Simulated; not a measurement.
Predict the output of the script below (Python API).

The script, `robust_camg.py`:
```python
"""Stop the SCF of CaMg from a callback once the residual is small."""

from dataclasses import dataclass

import dft


@dataclass
class Settings:
    xc: str = "r2SCAN"
    tolerance: float = 1e-08
    cutoff: int = 550
    filling: str = "Fermi-Dirac"
    smearing_width: float = 0.1
    k_density: float = 3.8


cfg = Settings()


def main() -> None:
    cell = (
        dft.Lattice.of((3.96614, 0.0, 0.0), (0.0, 3.96614, 0.0), (0.0, 0.0, 3.96614))
        .atom("Ca", (0.0, 0.0, 0.0))
        .atom("Mg", (0.5, 0.5, 0.5))
    )

    job = (
        cell.calculation()
        .functional(cfg.xc)
        .scf(tolerance=cfg.tolerance)
        .basis(cfg.cutoff)
        .occupations(cfg.filling, width=cfg.smearing_width)  # the run then minimises F = E - TS
        .kpoints(density=cfg.k_density)
    )

    token = dft.CancelToken()


    def watch(event):
        if event["event"] == "scf_iter":
            row = event["data"]
            print(f"iteration {row['iter']:2d}  Harris-Foulkes {row['harris_foulkes_ev']:.5f} eV  residual {row['dr2_ev']:.2e} eV")
            if row["dr2_ev"] < 1e-2:
                token.cancel()


    try:
        job.session().plan().execute(on_event=watch, cancel=token)
        print("finished before the stop was seen")
    except dft.CancelledError:
        print("stopped by the token")


if __name__ == "__main__":
    main()
```

`python robust_camg.py` gives:
```text
iteration  1  Harris-Foulkes -3748.23879 eV  residual 1.44e-02 eV
iteration  2  Harris-Foulkes -3748.26746 eV  residual 3.69e-03 eV
stopped by the token
```

Total energies depend on the potentials; only differences at equal settings carry meaning. A total without «per atom» is that of the cell as typed. The structure comes from a database of computed cells and needn't be a stable or known phase. Wall time of the script: 1.6 s on 1 thread of Arm Neoverse V2, with other jobs on the host, peak memory 0.42 GiB.

(Lines on the test bed's own set-up are left out of the output.)
